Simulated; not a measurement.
# AsBr₃: single points with varied inputs

Aim: run AsBr₃ under a spread of inputs, and see what each costs and gives.

The runs use an electronic-structure code, Gaussian basis; the settings change from run to run.

### Step 1. The relaxed structure

The geometry comes from an earlier relaxation with PBE0-D4 in a triple-zeta def2 set; it is a stationary point.

4 atoms, charge 0, spin multiplicity 1.

Atoms are counted from 1 here; the program's logs count them from 0.

Bond lengths: Br1–As2 2.334 Å, As2–Br3 2.334 Å, As2–Br4 2.334 Å. Angles: Br1–As2–Br3 100.1°, Br1–As2–Br4 100.1°, Br3–As2–Br4 100.1°.

### Step 2. PBE-QIDH/x2c-TZVPPall

Set apart from the defaults: atoms shaken by 0.08 Å.

in.yaml reads:

```yaml
crystal:
  periodic: [false, false, false]
  atoms:
    - {symbol: Br, position_ang: [0.844150, 0.405866, 1.842432]}
    - {symbol: As, position_ang: [-0.644811, -0.259866, 0.286308]}
    - {symbol: Br, position_ang: [0.412237, -1.943963, -0.718766]}
    - {symbol: Br, position_ang: [-0.309104, 1.482670, -1.364828]}
basis:
  gaussian: {orbitals: x2c-TZVPPall}
hamiltonian: {xc: {name: PBE-QIDH}}
output: {forces: true}
```

Run with:

```bash
> dft run in.yaml --threads 4 --pin off --events-out ev --progress --plain --max-ram 10444MiB
```

What it wrote:

```text
Functional definition: PBE-QIDH
  name "PBE-QIDH"
  cite "Brémond, Sancho-García, Pérez-Jiménez & Adamo, J. Chem. Phys. 141, 031101 (2014) doi:10.1063/1.4890314"
  cite "Perdew, Burke & Ernzerhof, Phys. Rev. Lett. 77, 3865 (1996) doi:10.1103/PhysRevLett.77.3865"
  parameter a = 3^(-1/3)
  parameter c = 1/3
  exchange = (1 - a)*pbe_x + a*exact_x
  correlation = (1 - c)*pbe_c + c*(mp2_os + mp2_ss)
1301 factors; integrals over basis functions are off by at most 4.8e-4 eV
mean field evaluation 1: about -274198.9641 eV, gradient 2.1e1 eV
mean field evaluation 2: about -274199.0819 eV, gradient 2.1e1 eV
mean field evaluation 4: about -274200.4900 eV, gradient 1.8e0 eV
mean field evaluation 8: about -274200.5147 eV, gradient 2.7e-1 eV
mean field evaluation 16: about -274200.5152 eV, gradient 1.8e-4 eV
mean field -274200.51524108 eV, -10076.6830753251 hartree, gradient 5.7e-6 eV, S^2 0.000000; 0 other end points of the search recorded, 0 dependent functions left out
36 core orbitals not correlated: weight in the atoms' cores, before any rotation towards them, 1.000 or more for the frozen orbitals, at most 0.000 for the correlated occupied ones
reference -274200.51525041 eV, -10076.6830756680 hartree; 33, 33 occupied and 123, 123 virtual orbitals, 1301 factors
second order -33.44519065 eV of doubles, -0.00000000 eV of singles
the calculation of the forces begins
Total energy: -274211.66364730 eV, -10077.0927716968 hartree
Relativity: scalar
Atom 0 at     0.844150     0.405866     1.842432 Å, force     0.569504     0.167350     0.482933 eV/Å
Atom 1 at    -0.644811    -0.259866     0.286308 Å, force    -1.091070     1.459868    -0.707199 eV/Å
Atom 2 at     0.412237    -1.943963    -0.718766 Å, force     0.645373    -0.868353    -0.488488 eV/Å
Atom 3 at    -0.309104     1.482670    -1.364828 Å, force    -0.123806    -0.758865     0.712755 eV/Å
Dipole moment:    -0.141907    -0.208504     0.178168 e Å
```

Wall time 29 s (4 threads of Arm Neoverse N1, shared host); peak memory 0.71 GiB.

Largest force 1.955 eV/Å, dipole 1.48 D.

### Step 3. PBEsol/def2-mTZVP

Options: density fitting with cc-pVTZ-jkfit, D3(BJ) dispersion.

in.yaml reads:

```yaml
crystal:
  periodic: [false, false, false]
  atoms:
    - {symbol: Br, position_ang: [0.779048, 0.506430, 1.865853]}
    - {symbol: As, position_ang: [-0.764285, -0.142467, 0.239512]}
    - {symbol: Br, position_ang: [0.404738, -1.898771, -0.758780]}
    - {symbol: Br, position_ang: [-0.419491, 1.534799, -1.346586]}
basis:
  gaussian: {orbitals: def2-mTZVP, fitting: {mean_field: cc-pVTZ-jkfit}}
hamiltonian: {xc: {name: PBEsol}, dispersion: d3bj}
output: {forces: true}
```

The command is unchanged.

What it wrote:

```text
Functional definition: PBEsol
  name "PBEsol"
  cite "Perdew et al., Phys. Rev. Lett. 100, 136406 (2008) doi:10.1103/PhysRevLett.100.136406"
  cite "Perdew, Burke & Ernzerhof, Phys. Rev. Lett. 77, 3865 (1996) doi:10.1103/PhysRevLett.77.3865"
  parent pbesol
  exchange = pbesol_x
  correlation = pbesol_c
828 factors; integrals over basis functions are off by at most 1.0e-2 eV
mean field evaluation 1: about -270763.2165 eV, gradient 2.8e1 eV
mean field evaluation 2: about -270760.2599 eV, gradient 4.4e1 eV
mean field evaluation 4: about -270764.1814 eV, gradient 2.0e0 eV
mean field evaluation 8: about -270764.1921 eV, gradient 7.8e-2 eV
mean field evaluation 16: about -270764.1921 eV, gradient 2.4e-5 eV
mean field -270764.19210598 eV, -9950.4005293336 hartree, gradient 2.4e-5 eV, S^2 0.000000; 0 other end points of the search recorded, 0 dependent functions left out
the calculation of the forces begins
reference -270764.19214029 eV, -9950.4005305945 hartree; 69, 69 occupied and 75, 75 virtual orbitals, 828 factors
Total energy: -270764.28899336 eV, -9950.4040898791 hartree
Atom 0 at     0.779048     0.506430     1.865853 Å, force     0.155509     0.079572     0.246751 eV/Å
Atom 1 at    -0.764285    -0.142467     0.239512 Å, force    -0.246098    -0.045913     0.076892 eV/Å
Atom 2 at     0.404738    -1.898771    -0.758780 Å, force     0.102988    -0.257167    -0.120677 eV/Å
Atom 3 at    -0.419491     1.534799    -1.346586 Å, force    -0.012398     0.223508    -0.202966 eV/Å
Dipole moment:    -0.227414    -0.042396     0.071233 e Å
```

Wall time 2.1 s (4 threads of Arm Neoverse N1, shared host).

Largest force 0.302 eV/Å, dipole 1.16 D.

### Step 4. B2PLYP/cc-pVQZ

in.yaml, as its differences from that of step 3:

```diff
@@ -8,4 +8,3 @@
 basis:
-  gaussian: {orbitals: def2-mTZVP, fitting: {mean_field: cc-pVTZ-jkfit}}
-hamiltonian: {xc: {name: PBEsol}, dispersion: d3bj}
-output: {forces: true}
+  gaussian: {orbitals: cc-pVQZ}
+hamiltonian: {xc: {name: B2PLYP}}
```

Launched as before.

What it wrote:

```text
Functional definition: B2PLYP
  name "B2PLYP"
  cite "Grimme, J. Chem. Phys. 124, 034108 (2006) doi:10.1063/1.2148954"
  cite "Becke, Phys. Rev. A 38, 3098 (1988) doi:10.1103/PhysRevA.38.3098"
  cite "Lee, Yang & Parr, Phys. Rev. B 37, 785 (1988) doi:10.1103/PhysRevB.37.785"
  parameter a = 0.53
  parameter c = 0.27
  exchange = (1 - a)*b88_x + a*exact_x
  correlation = (1 - c)*lyp_c + c*(mp2_os + mp2_ss)
1790 factors; integrals over basis functions are off by at most 5.5e-4 eV
mean field evaluation 1: about -270936.0671 eV, gradient 2.1e1 eV
mean field evaluation 2: about -270936.1568 eV, gradient 2.1e1 eV
mean field evaluation 4: about -270937.4256 eV, gradient 1.6e0 eV
mean field evaluation 8: about -270937.4377 eV, gradient 1.4e-1 eV
mean field evaluation 16: about -270937.4379 eV, gradient 2.1e-4 eV
mean field -270937.43787394 eV, -9956.7671938758 hartree, gradient 9.6e-6 eV, S^2 0.000000; 0 other end points of the search recorded, 0 dependent functions left out
36 core orbitals not correlated: weight in the atoms' cores, before any rotation towards them, 1.000 or more for the frozen orbitals, at most 0.000 for the correlated occupied ones
reference -270937.43802811 eV, -9956.7671995415 hartree; 33, 33 occupied and 203, 203 virtual orbitals, 1790 factors
second order -37.89451378 eV of doubles, -0.00000000 eV of singles
Total energy: -270947.66954683 eV, -9957.1432009193 hartree
```

Run time: 28 s. Hardware: 4 threads of Arm Neoverse N1, shared host; peak memory 1.2 GiB.

### Step 5. PBE/cc-pVTZ

Set apart from the defaults: coordinates scaled by 0.92, a point charge of -1.00 e beside it, D3(BJ) with three-body dispersion.

in.yaml reads:

```yaml
crystal:
  periodic: [false, false, false]
  atoms:
    - {symbol: Br, position_ang: [0.716724, 0.465916, 1.716585]}
    - {symbol: As, position_ang: [-0.703142, -0.131069, 0.220351]}
    - {symbol: Br, position_ang: [0.372359, -1.746870, -0.698078]}
    - {symbol: Br, position_ang: [-0.385932, 1.412015, -1.238859]}
basis:
  gaussian: {orbitals: cc-pVTZ, point_charges: [{charge: -1.00, position_ang: [5.534, -0.847, 0.735]}]}
hamiltonian: {xc: {name: PBE}, dispersion: d3bjatm}
```

Launched as before.

What it wrote:

```text
Functional definition: PBE
  name "PBE"
  cite "Perdew, Burke & Ernzerhof, Phys. Rev. Lett. 77, 3865 (1996) doi:10.1103/PhysRevLett.77.3865"
  parent pbe
  parameter kappa = 0.804
  parameter beta = 0.06672455060314922
  exchange = pbe_x(kappa = kappa, mu = beta*pi^2/3)
  correlation = pbe_c(beta = beta)
1493 factors; their error is unknown
mean field evaluation 1: about -270945.7827 eV, gradient 1.9e1 eV
mean field evaluation 2: about -270945.8850 eV, gradient 1.5e1 eV
mean field evaluation 4: about -270946.2926 eV, gradient 2.0e0 eV
mean field evaluation 8: about -270946.3000 eV, gradient 9.5e-2 eV
mean field evaluation 16: about -270946.2854 eV, gradient 2.3e-5 eV
mean field -270946.28543574 eV, -9957.0923357750 hartree, gradient 2.3e-5 eV, S^2 0.000000; 0 other end points of the search recorded, 0 dependent functions left out
reference -270946.28546854 eV, -9957.0923369802 hartree; 69, 69 occupied and 103, 103 virtual orbitals, 1493 factors
Total energy: -270946.48257062 eV, -9957.0995803483 hartree
```

Run time: 3.7 s. Hardware: 4 threads of Arm Neoverse N1, shared host.

### Step 6. revPBE/def2-TZVPD

Options: charge -1, multiplicity 2, D3(BJ) dispersion.

in.yaml reads:

```yaml
crystal:
  periodic: [false, false, false]
  atoms:
    - {symbol: Br, position_ang: [0.779048, 0.506430, 1.865853]}
    - {symbol: As, position_ang: [-0.764285, -0.142467, 0.239512]}
    - {symbol: Br, position_ang: [0.404738, -1.898771, -0.758780]}
    - {symbol: Br, position_ang: [-0.419491, 1.534799, -1.346586]}
basis:
  gaussian: {orbitals: def2-TZVPD}
total_charge: -1
magnetization: {spin_polarized: true, initial_magnetization: 1}
hamiltonian: {xc: {name: revPBE}, dispersion: d3bj}
output: {forces: true}
```

Launched as before.

What it wrote:

```text
Functional definition: revPBE
  name "revPBE"
  cite "Zhang & Yang, Phys. Rev. Lett. 80, 890 (1998) doi:10.1103/PhysRevLett.80.890"
  cite "Perdew, Burke & Ernzerhof, Phys. Rev. Lett. 77, 3865 (1996) doi:10.1103/PhysRevLett.77.3865"
  parameter kappa = 1.245
  parameter beta = 0.06672455060314922
  exchange = pbe_x(kappa = kappa, mu = beta*pi^2/3)
  correlation = pbe_c(beta = beta)
1667 factors; their error is unknown
mean field evaluation 1: about -270959.3759 eV, gradient 2.5e1 eV
mean field evaluation 2: about -270954.1596 eV, gradient 4.1e1 eV
mean field evaluation 4: about -270961.0781 eV, gradient 1.8e0 eV
mean field evaluation 8: about -270961.0807 eV, gradient 5.0e-2 eV
mean field evaluation 16: about -270961.0807 eV, gradient 4.6e-5 eV
mean field evaluation 32: about -270960.4661 eV, gradient 4.8e0 eV
mean field evaluation 64: about -270960.8727 eV, gradient 5.0e0 eV
mean field -270961.08068717 eV, -9957.6360512363 hartree, gradient 2.4e-5 eV, S^2 0.751442; 8 other end points of the search recorded, 0 dependent functions left out
the calculation of the forces begins
reference -270961.08074530 eV, -9957.6360533727 hartree; 70, 69 occupied and 155, 156 virtual orbitals, 1667 factors
Total energy: -270961.49074725 eV, -9957.6511206666 hartree
Atom 0 at     0.779048     0.506430     1.865853 Å, force     1.187802     0.631554     2.023566 eV/Å
Atom 1 at    -0.764285    -0.142467     0.239512 Å, force    -1.777374    -0.331337     0.556806 eV/Å
Atom 2 at     0.404738    -1.898771    -0.758780 Å, force     0.762713    -2.099396    -0.956480 eV/Å
Atom 3 at    -0.419491     1.534799    -1.346586 Å, force    -0.173141     1.799180    -1.623892 eV/Å
Dipole moment:    -0.105231    -0.019621     0.032947 e Å
```

Run time: 60 s. Hardware: 4 threads of Arm Neoverse N1, shared host; peak memory 0.93 GiB.

Largest force 2.430 eV/Å, ⟨S²⟩ 0.751.

### Step 7. B2GP-PLYP/x2c-TZVPPall

in.yaml, as its differences from that of step 6:

```diff
@@ -8,6 +8,3 @@
 basis:
-  gaussian: {orbitals: def2-TZVPD}
-total_charge: -1
-magnetization: {spin_polarized: true, initial_magnetization: 1}
-hamiltonian: {xc: {name: revPBE}, dispersion: d3bj}
-output: {forces: true}
+  gaussian: {orbitals: x2c-TZVPPall}
+hamiltonian: {xc: {name: B2GP-PLYP}}
```

Launched as before.

What it wrote:

```text
Functional definition: B2GP-PLYP
  name "B2GP-PLYP"
  cite "Karton, Tarnopolsky, Lamère, Schatz & Martin, J. Phys. Chem. A 112, 12868 (2008) doi:10.1021/jp801805p"
  cite "Becke, Phys. Rev. A 38, 3098 (1988) doi:10.1103/PhysRevA.38.3098"
  cite "Lee, Yang & Parr, Phys. Rev. B 37, 785 (1988) doi:10.1103/PhysRevB.37.785"
  parameter a = 0.65
  parameter c = 0.36
  exchange = (1 - a)*b88_x + a*exact_x
  correlation = (1 - c)*lyp_c + c*(mp2_os + mp2_ss)
1307 factors; integrals over basis functions are off by at most 4.1e-4 eV
mean field evaluation 1: about -274208.7516 eV, gradient 2.2e1 eV
mean field evaluation 2: about -274208.8546 eV, gradient 2.3e1 eV
mean field evaluation 4: about -274210.3943 eV, gradient 1.8e0 eV
mean field evaluation 8: about -274210.4162 eV, gradient 2.5e-1 eV
mean field evaluation 16: about -274210.4166 eV, gradient 7.4e-5 eV
mean field -274210.41663197 eV, -10077.0469447288 hartree, gradient 1.9e-6 eV, S^2 0.000000; 0 other end points of the search recorded, 0 dependent functions left out
36 core orbitals not correlated: weight in the atoms' cores, before any rotation towards them, 1.000 or more for the frozen orbitals, at most 0.000 for the correlated occupied ones
reference -274210.41674095 eV, -10077.0469487340 hartree; 33, 33 occupied and 123, 123 virtual orbitals, 1307 factors
second order -34.10683167 eV of doubles, -0.00000000 eV of singles
Total energy: -274222.69520035 eV, -10077.4981737943 hartree
Relativity: scalar
```

It took 13 s on 4 threads of Arm Neoverse N1, shared host; peak memory 0.65 GiB.

### Step 8. PBE/aug-pcseg-2

Options: atoms shaken by 0.03 Å.

in.yaml reads:

```yaml
crystal:
  periodic: [false, false, false]
  atoms:
    - {symbol: Br, position_ang: [0.812278, 0.514562, 1.839992]}
    - {symbol: As, position_ang: [-0.764197, -0.137099, 0.291380]}
    - {symbol: Br, position_ang: [0.461924, -1.897196, -0.762511]}
    - {symbol: Br, position_ang: [-0.460411, 1.530470, -1.350220]}
basis:
  gaussian: {orbitals: aug-pcseg-2}
hamiltonian: {xc: {name: PBE}}
output: {forces: true}
```

Launched as before.

What it wrote:

```text
Functional definition: PBE
  name "PBE"
  cite "Perdew, Burke & Ernzerhof, Phys. Rev. Lett. 77, 3865 (1996) doi:10.1103/PhysRevLett.77.3865"
  parent pbe
  parameter kappa = 0.804
  parameter beta = 0.06672455060314922
  exchange = pbe_x(kappa = kappa, mu = beta*pi^2/3)
  correlation = pbe_c(beta = beta)
1712 factors; their error is unknown
mean field evaluation 1: about -270947.5421 eV, gradient 2.2e1 eV
mean field evaluation 2: about -270946.0040 eV, gradient 3.1e1 eV
mean field evaluation 4: about -270948.2428 eV, gradient 2.5e0 eV
mean field evaluation 8: about -270948.2602 eV, gradient 6.8e-2 eV
mean field evaluation 16: about -270948.1631 eV, gradient 4.1e-5 eV
mean field -270948.16311314 eV, -9957.1613391466 hartree, gradient 4.1e-5 eV, S^2 0.000000; 0 other end points of the search recorded, 0 dependent functions left out
the calculation of the forces begins
reference -270948.16316797 eV, -9957.1613411618 hartree; 69, 69 occupied and 167, 167 virtual orbitals, 1712 factors
Total energy: -270948.16316797 eV, -9957.1613411618 hartree
Atom 0 at     0.812278     0.514562     1.839992 Å, force     0.453841     0.249137     0.593633 eV/Å
Atom 1 at    -0.764197    -0.137099     0.291380 Å, force    -0.238225    -0.399747    -0.551106 eV/Å
Atom 2 at     0.461924    -1.897196    -0.762511 Å, force    -0.142962    -0.013326     0.054028 eV/Å
Atom 3 at    -0.460411     1.530470    -1.350220 Å, force    -0.072655     0.163937    -0.096555 eV/Å
Dipole moment:    -0.209773     0.002449     0.145464 e Å
```

Run time: 8.5 s. Hardware: 4 threads of Arm Neoverse N1, shared host.

Largest force 0.788 eV/Å, dipole 1.23 D.

### Step 9. SPW92/ANO-RCC-VTZP

Set apart from the defaults: multiplicity 3, atoms shaken by 0.03 Å.

in.yaml reads:

```yaml
crystal:
  periodic: [false, false, false]
  atoms:
    - {symbol: Br, position_ang: [0.847842, 0.545426, 1.828172]}
    - {symbol: As, position_ang: [-0.747765, -0.135419, 0.264731]}
    - {symbol: Br, position_ang: [0.337909, -1.819050, -0.792609]}
    - {symbol: Br, position_ang: [-0.465766, 1.527062, -1.344909]}
basis:
  gaussian: {orbitals: ANO-RCC-VTZP}
magnetization: {spin_polarized: true, initial_magnetization: 2}
hamiltonian: {xc: {name: SPW92}}
output: {forces: true}
```

The command is unchanged.

What it wrote:

```text
Functional definition: SPW92
  name "SPW92"
  cite "Dirac, Proc. Camb. Phil. Soc. 26, 376 (1930) doi:10.1017/S0305004100016108"
  cite "Slater, Phys. Rev. 81, 385 (1951) doi:10.1103/PhysRev.81.385"
  cite "Perdew & Wang, Phys. Rev. B 45, 13244 (1992) doi:10.1103/PhysRevB.45.13244"
  exchange = slater_x
  correlation = pw_c
1684 factors; their error is unknown
mean field evaluation 1: about -273881.7419 eV, gradient 1.4e1 eV
mean field evaluation 2: about -273878.2859 eV, gradient 2.3e1 eV
mean field evaluation 4: about -273882.1165 eV, gradient 7.0e0 eV
mean field evaluation 8: about -273882.4435 eV, gradient 6.0e-1 eV
mean field evaluation 16: about -273882.3244 eV, gradient 2.1e-3 eV
mean field evaluation 32: about -273882.3244 eV, gradient 4.4e-6 eV
mean field evaluation 64: about -273881.9339 eV, gradient 4.0e0 eV
mean field evaluation 96: about -273882.3056 eV, gradient 5.9e-1 eV
mean field -273882.32440389 eV, -10064.9897777359 hartree, gradient 4.4e-6 eV, S^2 2.001212; 10 other end points of the search recorded, 0 dependent functions left out
the calculation of the forces begins
reference -273882.32445626 eV, -10064.9897796605 hartree; 70, 68 occupied and 102, 104 virtual orbitals, 1684 factors
Total energy: -273882.32445626 eV, -10064.9897796605 hartree
Relativity: scalar
Atom 0 at     0.847842     0.545426     1.828172 Å, force     0.674957     0.314237     1.978622 eV/Å
Atom 1 at    -0.747765    -0.135419     0.264731 Å, force     0.247755     0.032165    -0.610302 eV/Å
Atom 2 at     0.337909    -1.819050    -0.792609 Å, force    -0.122982    -1.327216    -0.371632 eV/Å
Atom 3 at    -0.465766     1.527062    -1.344909 Å, force    -0.799730     0.980815    -0.996688 eV/Å
Dipole moment:    -0.045204    -0.082810    -0.020960 e Å
```

It took 31 s on 4 threads of Arm Neoverse N1, shared host; peak memory 0.65 GiB.

Largest force 2.114 eV/Å, dipole 0.46 D, ⟨S²⟩ 2.001.

### Step 10. PBEsol/def2-mTZVP

Options: a point charge of 1.00 e beside it, D3(BJ) with three-body dispersion.

in.yaml reads:

```yaml
crystal:
  periodic: [false, false, false]
  atoms:
    - {symbol: Br, position_ang: [0.779048, 0.506430, 1.865853]}
    - {symbol: As, position_ang: [-0.764285, -0.142467, 0.239512]}
    - {symbol: Br, position_ang: [0.404738, -1.898771, -0.758780]}
    - {symbol: Br, position_ang: [-0.419491, 1.534799, -1.346586]}
basis:
  gaussian: {orbitals: def2-mTZVP, point_charges: [{charge: 1.00, position_ang: [3.682, -0.545, -0.210]}]}
hamiltonian: {xc: {name: PBEsol}, dispersion: d3bjatm}
output: {forces: true}
```

Launched as before.

What it wrote:

```text
Functional definition: PBEsol
  name "PBEsol"
  cite "Perdew et al., Phys. Rev. Lett. 100, 136406 (2008) doi:10.1103/PhysRevLett.100.136406"
  cite "Perdew, Burke & Ernzerhof, Phys. Rev. Lett. 77, 3865 (1996) doi:10.1103/PhysRevLett.77.3865"
  parent pbesol
  exchange = pbesol_x
  correlation = pbesol_c
1456 factors; their error is unknown
mean field evaluation 1: about -270763.1953 eV, gradient 3.0e1 eV
mean field evaluation 2: about -270758.0947 eV, gradient 5.4e1 eV
mean field evaluation 4: about -270764.6676 eV, gradient 2.6e0 eV
mean field evaluation 8: about -270764.6163 eV, gradient 1.6e-1 eV
mean field evaluation 16: about -270764.6164 eV, gradient 1.1e-5 eV
mean field -270764.61636630 eV, -9950.4161206128 hartree, gradient 1.1e-5 eV, S^2 0.000000; 0 other end points of the search recorded, 0 dependent functions left out
the calculation of the forces begins
reference -270764.61640033 eV, -9950.4161218634 hartree; 69, 69 occupied and 75, 75 virtual orbitals, 1456 factors
Total energy: -270764.71323836 eV, -9950.4196805955 hartree
Atom 0 at     0.779048     0.506430     1.865853 Å, force     0.518553     0.094752     0.316981 eV/Å
Atom 1 at    -0.764285    -0.142467     0.239512 Å, force    -0.783842     0.287899    -0.056409 eV/Å
Atom 2 at     0.404738    -1.898771    -0.758780 Å, force     0.530844    -0.429296    -0.237292 eV/Å
Atom 3 at    -0.419491     1.534799    -1.346586 Å, force     0.021054     0.072395    -0.073278 eV/Å
Dipole moment:    -0.645798     0.099473     0.042239 e Å
```

It took 2.5 s on 4 threads of Arm Neoverse N1, shared host.

Largest force 0.837 eV/Å, dipole 3.15 D.

### Step 11. All runs side by side

```tsv
level	charge	multiplicity	geometry	functions	energy (eV)	time
PBE-QIDH/x2c-TZVPPall	0	1	shaken	192	-274211.664	29 s
PBEsol/def2-mTZVP	0	1	relaxed	144	-270764.289	2.1 s
B2PLYP/cc-pVQZ	0	1	relaxed	272	-270947.670	28 s
PBE/cc-pVTZ	0	1	scaled, point charge	172	-270946.483	3.7 s
revPBE/def2-TZVPD	-1	2	relaxed	225	-270961.491	60 s
B2GP-PLYP/x2c-TZVPPall	0	1	relaxed	192	-274222.695	13 s
PBE/aug-pcseg-2	0	1	shaken	236	-270948.163	8.5 s
SPW92/ANO-RCC-VTZP	0	3	shaken	172	-273882.324	31 s
PBEsol/def2-mTZVP	0	1	relaxed, point charge	144	-270764.713	2.5 s
```

### Step 12. Summary of results

```
                                         quantity                     value
                                             runs                         9
                                         quickest  PBEsol/def2-mTZVP, 2.1 s
                                          slowest   revPBE/def2-TZVPD, 60 s
spread of total energies, same state and geometry                 3458.4 eV
```

In words: revPBE/def2-TZVPD took 28 times as long as PBEsol/def2-mTZVP. The jobs differ in tasks and options as well as level. Total energies at one charge and spin differ by 3458 eV between levels, so only differences within one level mean anything. At the PBE0-D4/def2-TZVP geometry and in the same state, runs without warnings or point charges leave forces up to 0.30 eV/Å (PBEsol/def2-mTZVP), against 2.0 eV/Å where the atoms were moved.
